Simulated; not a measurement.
# GeSe (triplet): wB97M-V, B2PLYP over vertical spin and charge gaps, def2-QZVPP

How well do these functionals follow the top wave-function level for GeSe (triplet) over vertical spin and charge gaps?

Program: an electronic-structure code, Gaussian basis. Level of theory: def2-QZVPP, all electrons in the functionals, frozen cores in the correlation of double hybrids and RPA. These are calculated values, not measurements.

The runs, in order: wB97M-V, B2PLYP, at charge 0, triplet; charge 0, singlet; charge 0, quintet; charge 1, doublet; charge 1, quartet.

10 further runs of the same task are left out: 10 set aside as unsound or not needed.

## (1) The geometry

The geometry is a PBE0/def2-TZVP stationary point (not a proven minimum). No spin-orbit coupling is included. The filled d shell of Ge, Se may be among the frozen orbitals whatever the setting's name suggests; the logs give the count.

2 atoms, charge 0, spin multiplicity 3.

Atoms are counted from 1 here; the program's logs count them from 0.

Bond lengths: Ge1–Se2 2.397 Å.

No dispersion term is added; wB97M-V holds VV10 nonlocal correlation.

The geometry shown and the zero of energy belong to the point charge 0, triplet. The yardstick, RCCSD(T), and other wave-function levels (R restricted, U unrestricted, valence and pair active spaces) come from earlier runs.

## (2) wB97M-V, charge 0, triplet

File in.yaml:

```yaml
crystal:
  periodic: [false, false, false]
  atoms:
    - {symbol: Ge, position_ang: [0.000000, 0.000000, 0.000000]}
    - {symbol: Se, position_ang: [0.000000, 0.000000, 2.397400]}
basis:
  gaussian: {orbitals: "def2-QZVPP.json"}
magnetization: {spin_polarized: true, initial_magnetization: 2}
hamiltonian: {xc: {name: wB97M-V}}
output: {orbitals: {seedname: orbitals}}
```

On the command line:

```bash
$ dft run in.yaml --threads 1 --pin off --events-out ev --progress --plain --max-ram 2393MiB
```

The program printed:

```text
Functional definition: wB97M-V
  name "wB97M-V"
  cite "Mardirossian & Head-Gordon, J. Chem. Phys. 144, 214110 (2016) doi:10.1063/1.4952647"
  cite "Becke, J. Chem. Phys. 107, 8554 (1997) doi:10.1063/1.475007"
  cite "Vydrov & Van Voorhis, J. Chem. Phys. 133, 244103 (2010) doi:10.1063/1.3521275"
  # Of w^i u^j: cxij and so on, Table III.
  parameter omega = 0.3/bohr
  parameter cx = 0.15
  parameter cx01 = 1.007
  parameter cx10 = 0.259
  parameter css00 = 0.443
  parameter css04 = -1.437
  parameter css10 = -4.535
  parameter css20 = -3.390
  parameter css43 = 4.278
  parameter cos00 = 1.000
  parameter cos10 = 1.358
  parameter cos20 = 2.924
  parameter cos21 = -8.812
  parameter cos60 = -1.390
  parameter cos61 = 9.142
  parameter b = 6.0
  parameter c = 0.01
  gx(w, u) = 1 - cx + cx01*u + cx10*w
  gss(w, u) = css00 + css04*u^4 + css10*w + css20*w^2 + css43*w^4*u^3
  gos(w, u) = cos00 + cos10*w + (cos20 + cos21*u)*w^2 + (cos60 + cos61*u)*w^6
  exchange = spin_sum(e_x_unif_sr(omega)*gx(b97_w, b97_u_x)) + cx*exact_x_sr(omega) + exact_x_lr(omega)
  correlation = spin_sum(e_c_pw_mod_same_spin*gss(b97_w, b97_u_same))
      + integral(e_c_pw_mod_opposite_spin*gos(b97_w_opposite, b97_u_opposite)) + vv10(b, c)
1069 factors; their error is unknown
152 factors; integrals over basis functions are off by at most 7.3e-5 eV
mean field evaluation 1: about -121860.1463 eV, gradient 1.3e1 eV
mean field evaluation 2: about -121860.1173 eV, gradient 1.7e1 eV
mean field evaluation 4: about -121861.2477 eV, gradient 6.9e-1 eV
mean field evaluation 8: about -121861.2558 eV, gradient 6.6e-2 eV
mean field evaluation 16: about -121861.4580 eV, gradient 1.6e-3 eV
mean field evaluation 32: about -121861.9518 eV, gradient 5.9e0 eV
mean field -121862.22883066 eV, -4478.3543083414 hartree, gradient 1.8e-5 eV, S^2 2.005506; 4 other end points of the search recorded, 0 dependent functions left out
reference -121862.22886291 eV, -4478.3543095265 hartree; 34, 32 occupied and 144, 146 virtual orbitals, 1069 factors
Total energy: -121862.22886291 eV, -4478.3543095265 hartree
```

Run time: 2.4 min. Hardware: 1 thread of AMD EPYC 7R43, shared host; peak memory 0.89 GiB.

From the report: ⟨S²⟩ of the determinant 2.006 (pure triplet: 2.00).

## (3) wB97M-V, charge 0, singlet

in.yaml, as its differences from that of step 2:

```diff
@@ -7,3 +7,3 @@
   gaussian: {orbitals: "def2-QZVPP.json"}
-magnetization: {spin_polarized: true, initial_magnetization: 2}
+magnetization: {spin_polarized: true, initial_magnetization: 0}
 hamiltonian: {xc: {name: wB97M-V}}
```

Same command.

The program printed:

```text
Functional definition: wB97M-V
  name "wB97M-V"
  cite "Mardirossian & Head-Gordon, J. Chem. Phys. 144, 214110 (2016) doi:10.1063/1.4952647"
  cite "Becke, J. Chem. Phys. 107, 8554 (1997) doi:10.1063/1.475007"
  cite "Vydrov & Van Voorhis, J. Chem. Phys. 133, 244103 (2010) doi:10.1063/1.3521275"
  # Of w^i u^j: cxij and so on, Table III.
  parameter omega = 0.3/bohr
  parameter cx = 0.15
  parameter cx01 = 1.007
  parameter cx10 = 0.259
  parameter css00 = 0.443
  parameter css04 = -1.437
  parameter css10 = -4.535
  parameter css20 = -3.390
  parameter css43 = 4.278
  parameter cos00 = 1.000
  parameter cos10 = 1.358
  parameter cos20 = 2.924
  parameter cos21 = -8.812
  parameter cos60 = -1.390
  parameter cos61 = 9.142
  parameter b = 6.0
  parameter c = 0.01
  gx(w, u) = 1 - cx + cx01*u + cx10*w
  gss(w, u) = css00 + css04*u^4 + css10*w + css20*w^2 + css43*w^4*u^3
  gos(w, u) = cos00 + cos10*w + (cos20 + cos21*u)*w^2 + (cos60 + cos61*u)*w^6
  exchange = spin_sum(e_x_unif_sr(omega)*gx(b97_w, b97_u_x)) + cx*exact_x_sr(omega) + exact_x_lr(omega)
  correlation = spin_sum(e_c_pw_mod_same_spin*gss(b97_w, b97_u_same))
      + integral(e_c_pw_mod_opposite_spin*gos(b97_w_opposite, b97_u_opposite)) + vv10(b, c)
1069 factors; their error is unknown
152 factors; integrals over basis functions are off by at most 7.3e-5 eV
mean field evaluation 1: about -121860.8771 eV, gradient 1.9e1 eV
mean field evaluation 2: about -121853.4836 eV, gradient 4.3e1 eV
mean field evaluation 4: about -121863.6772 eV, gradient 8.3e-1 eV
mean field evaluation 8: about -121863.8803 eV, gradient 5.4e-2 eV
mean field evaluation 16: about -121863.8803 eV, gradient 8.5e-5 eV
mean field evaluation 32: about -121863.8803 eV, gradient 2.4e-5 eV
mean field -121863.88030409 eV, -4478.4149988705 hartree, gradient 2.4e-5 eV, S^2 0.000000; 2 other end points of the search recorded, 0 dependent functions left out
reference -121863.88033723 eV, -4478.4150000882 hartree; 33, 33 occupied and 145, 145 virtual orbitals, 1069 factors
Total energy: -121863.88033723 eV, -4478.4150000882 hartree
```

Run time: 83 s. Hardware: 1 thread of AMD EPYC 7R43, shared host; peak memory 0.96 GiB.

From the report: ⟨S²⟩ of the determinant 0.000 (pure singlet: 0.00).

From charge 0, triplet: -1.651 eV.

## (4) wB97M-V, charge 0, quintet

in.yaml, as its differences from that of step 3:

```diff
@@ -7,3 +7,3 @@
   gaussian: {orbitals: "def2-QZVPP.json"}
-magnetization: {spin_polarized: true, initial_magnetization: 0}
+magnetization: {spin_polarized: true, initial_magnetization: 4}
 hamiltonian: {xc: {name: wB97M-V}}
```

The command is unchanged.

The program printed:

```text
Functional definition: wB97M-V
  name "wB97M-V"
  cite "Mardirossian & Head-Gordon, J. Chem. Phys. 144, 214110 (2016) doi:10.1063/1.4952647"
  cite "Becke, J. Chem. Phys. 107, 8554 (1997) doi:10.1063/1.475007"
  cite "Vydrov & Van Voorhis, J. Chem. Phys. 133, 244103 (2010) doi:10.1063/1.3521275"
  # Of w^i u^j: cxij and so on, Table III.
  parameter omega = 0.3/bohr
  parameter cx = 0.15
  parameter cx01 = 1.007
  parameter cx10 = 0.259
  parameter css00 = 0.443
  parameter css04 = -1.437
  parameter css10 = -4.535
  parameter css20 = -3.390
  parameter css43 = 4.278
  parameter cos00 = 1.000
  parameter cos10 = 1.358
  parameter cos20 = 2.924
  parameter cos21 = -8.812
  parameter cos60 = -1.390
  parameter cos61 = 9.142
  parameter b = 6.0
  parameter c = 0.01
  gx(w, u) = 1 - cx + cx01*u + cx10*w
  gss(w, u) = css00 + css04*u^4 + css10*w + css20*w^2 + css43*w^4*u^3
  gos(w, u) = cos00 + cos10*w + (cos20 + cos21*u)*w^2 + (cos60 + cos61*u)*w^6
  exchange = spin_sum(e_x_unif_sr(omega)*gx(b97_w, b97_u_x)) + cx*exact_x_sr(omega) + exact_x_lr(omega)
  correlation = spin_sum(e_c_pw_mod_same_spin*gss(b97_w, b97_u_same))
      + integral(e_c_pw_mod_opposite_spin*gos(b97_w_opposite, b97_u_opposite)) + vv10(b, c)
1069 factors; their error is unknown
152 factors; integrals over basis functions are off by at most 7.3e-5 eV
mean field evaluation 1: about -121858.9275 eV, gradient 9.6e0 eV
mean field evaluation 2: about -121859.2605 eV, gradient 8.0e0 eV
mean field evaluation 4: about -121859.3965 eV, gradient 5.2e-1 eV
mean field evaluation 8: about -121859.6069 eV, gradient 2.2e-1 eV
mean field evaluation 16: about -121859.6072 eV, gradient 2.1e-4 eV
mean field -121859.60717592 eV, -4478.2579643067 hartree, gradient 1.6e-5 eV, S^2 6.009386; 1 other end points of the search recorded, 0 dependent functions left out
reference -121859.60720735 eV, -4478.2579654617 hartree; 35, 31 occupied and 143, 147 virtual orbitals, 1069 factors
Total energy: -121859.60720735 eV, -4478.2579654617 hartree
```

Wall time 72 s (1 thread of AMD EPYC 7R43, shared host); peak memory 0.96 GiB.

From the report: ⟨S²⟩ of the determinant 6.009 (pure quintet: 6.00).

From charge 0, triplet: +2.622 eV.

## (5) wB97M-V, charge 1, doublet

in.yaml, as its differences from that of step 4:

```diff
@@ -7,3 +7,4 @@
   gaussian: {orbitals: "def2-QZVPP.json"}
-magnetization: {spin_polarized: true, initial_magnetization: 4}
+total_charge: 1
+magnetization: {spin_polarized: true, initial_magnetization: 1}
 hamiltonian: {xc: {name: wB97M-V}}
```

Same command.

The program printed:

```text
Functional definition: wB97M-V
  name "wB97M-V"
  cite "Mardirossian & Head-Gordon, J. Chem. Phys. 144, 214110 (2016) doi:10.1063/1.4952647"
  cite "Becke, J. Chem. Phys. 107, 8554 (1997) doi:10.1063/1.475007"
  cite "Vydrov & Van Voorhis, J. Chem. Phys. 133, 244103 (2010) doi:10.1063/1.3521275"
  # Of w^i u^j: cxij and so on, Table III.
  parameter omega = 0.3/bohr
  parameter cx = 0.15
  parameter cx01 = 1.007
  parameter cx10 = 0.259
  parameter css00 = 0.443
  parameter css04 = -1.437
  parameter css10 = -4.535
  parameter css20 = -3.390
  parameter css43 = 4.278
  parameter cos00 = 1.000
  parameter cos10 = 1.358
  parameter cos20 = 2.924
  parameter cos21 = -8.812
  parameter cos60 = -1.390
  parameter cos61 = 9.142
  parameter b = 6.0
  parameter c = 0.01
  gx(w, u) = 1 - cx + cx01*u + cx10*w
  gss(w, u) = css00 + css04*u^4 + css10*w + css20*w^2 + css43*w^4*u^3
  gos(w, u) = cos00 + cos10*w + (cos20 + cos21*u)*w^2 + (cos60 + cos61*u)*w^6
  exchange = spin_sum(e_x_unif_sr(omega)*gx(b97_w, b97_u_x)) + cx*exact_x_sr(omega) + exact_x_lr(omega)
  correlation = spin_sum(e_c_pw_mod_same_spin*gss(b97_w, b97_u_same))
      + integral(e_c_pw_mod_opposite_spin*gos(b97_w_opposite, b97_u_opposite)) + vv10(b, c)
1069 factors; their error is unknown
152 factors; integrals over basis functions are off by at most 7.3e-5 eV
mean field evaluation 1: about -121848.1769 eV, gradient 2.7e1 eV
mean field evaluation 2: about -121826.5705 eV, gradient 6.8e1 eV
mean field evaluation 4: about -121853.8845 eV, gradient 2.4e0 eV
mean field evaluation 8: about -121853.9122 eV, gradient 1.3e-1 eV
mean field evaluation 16: about -121854.1157 eV, gradient 4.8e-3 eV
mean field evaluation 32: about -121854.1849 eV, gradient 8.0e-1 eV
mean field -121855.03269531 eV, -4478.0898552448 hartree, gradient 1.2e-5 eV, S^2 0.756687; 4 other end points of the search recorded, 0 dependent functions left out
reference -121855.03273365 eV, -4478.0898566539 hartree; 33, 32 occupied and 145, 146 virtual orbitals, 1069 factors
Total energy: -121855.03273365 eV, -4478.0898566539 hartree
```

Wall time 1.7 min (1 thread of AMD EPYC 7R43, shared host); peak memory 0.72 GiB.

From the report: ⟨S²⟩ of the determinant 0.757 (pure doublet: 0.75).

From charge 0, triplet: +7.196 eV.

## (6) wB97M-V, charge 1, quartet

in.yaml, as its differences from that of step 5:

```diff
@@ -8,3 +8,3 @@
 total_charge: 1
-magnetization: {spin_polarized: true, initial_magnetization: 1}
+magnetization: {spin_polarized: true, initial_magnetization: 3}
 hamiltonian: {xc: {name: wB97M-V}}
```

Launched as before.

The program printed:

```text
Functional definition: wB97M-V
  name "wB97M-V"
  cite "Mardirossian & Head-Gordon, J. Chem. Phys. 144, 214110 (2016) doi:10.1063/1.4952647"
  cite "Becke, J. Chem. Phys. 107, 8554 (1997) doi:10.1063/1.475007"
  cite "Vydrov & Van Voorhis, J. Chem. Phys. 133, 244103 (2010) doi:10.1063/1.3521275"
  # Of w^i u^j: cxij and so on, Table III.
  parameter omega = 0.3/bohr
  parameter cx = 0.15
  parameter cx01 = 1.007
  parameter cx10 = 0.259
  parameter css00 = 0.443
  parameter css04 = -1.437
  parameter css10 = -4.535
  parameter css20 = -3.390
  parameter css43 = 4.278
  parameter cos00 = 1.000
  parameter cos10 = 1.358
  parameter cos20 = 2.924
  parameter cos21 = -8.812
  parameter cos60 = -1.390
  parameter cos61 = 9.142
  parameter b = 6.0
  parameter c = 0.01
  gx(w, u) = 1 - cx + cx01*u + cx10*w
  gss(w, u) = css00 + css04*u^4 + css10*w + css20*w^2 + css43*w^4*u^3
  gos(w, u) = cos00 + cos10*w + (cos20 + cos21*u)*w^2 + (cos60 + cos61*u)*w^6
  exchange = spin_sum(e_x_unif_sr(omega)*gx(b97_w, b97_u_x)) + cx*exact_x_sr(omega) + exact_x_lr(omega)
  correlation = spin_sum(e_c_pw_mod_same_spin*gss(b97_w, b97_u_same))
      + integral(e_c_pw_mod_opposite_spin*gos(b97_w_opposite, b97_u_opposite)) + vv10(b, c)
1069 factors; their error is unknown
152 factors; integrals over basis functions are off by at most 7.3e-5 eV
mean field evaluation 1: about -121851.2167 eV, gradient 1.4e1 eV
mean field evaluation 2: about -121851.7919 eV, gradient 1.4e1 eV
mean field evaluation 4: about -121852.3493 eV, gradient 6.3e-1 eV
mean field evaluation 8: about -121852.3535 eV, gradient 3.5e-2 eV
mean field evaluation 16: about -121852.5554 eV, gradient 3.3e-3 eV
mean field evaluation 32: about -121852.7911 eV, gradient 4.0e-1 eV
mean field -121852.79879223 eV, -4478.0077608210 hartree, gradient 1.2e-5 eV, S^2 3.756963; 3 other end points of the search recorded, 0 dependent functions left out
reference -121852.79882933 eV, -4478.0077621843 hartree; 34, 31 occupied and 144, 147 virtual orbitals, 1069 factors
Total energy: -121852.79882933 eV, -4478.0077621843 hartree
```

Run time: 2.1 min. Hardware: 1 thread of AMD EPYC 7R43, shared host; peak memory 0.89 GiB.

From the report: ⟨S²⟩ of the determinant 3.757 (pure quartet: 3.75).

From charge 0, triplet: +9.430 eV.

(Part 1 of 2 ends here.)
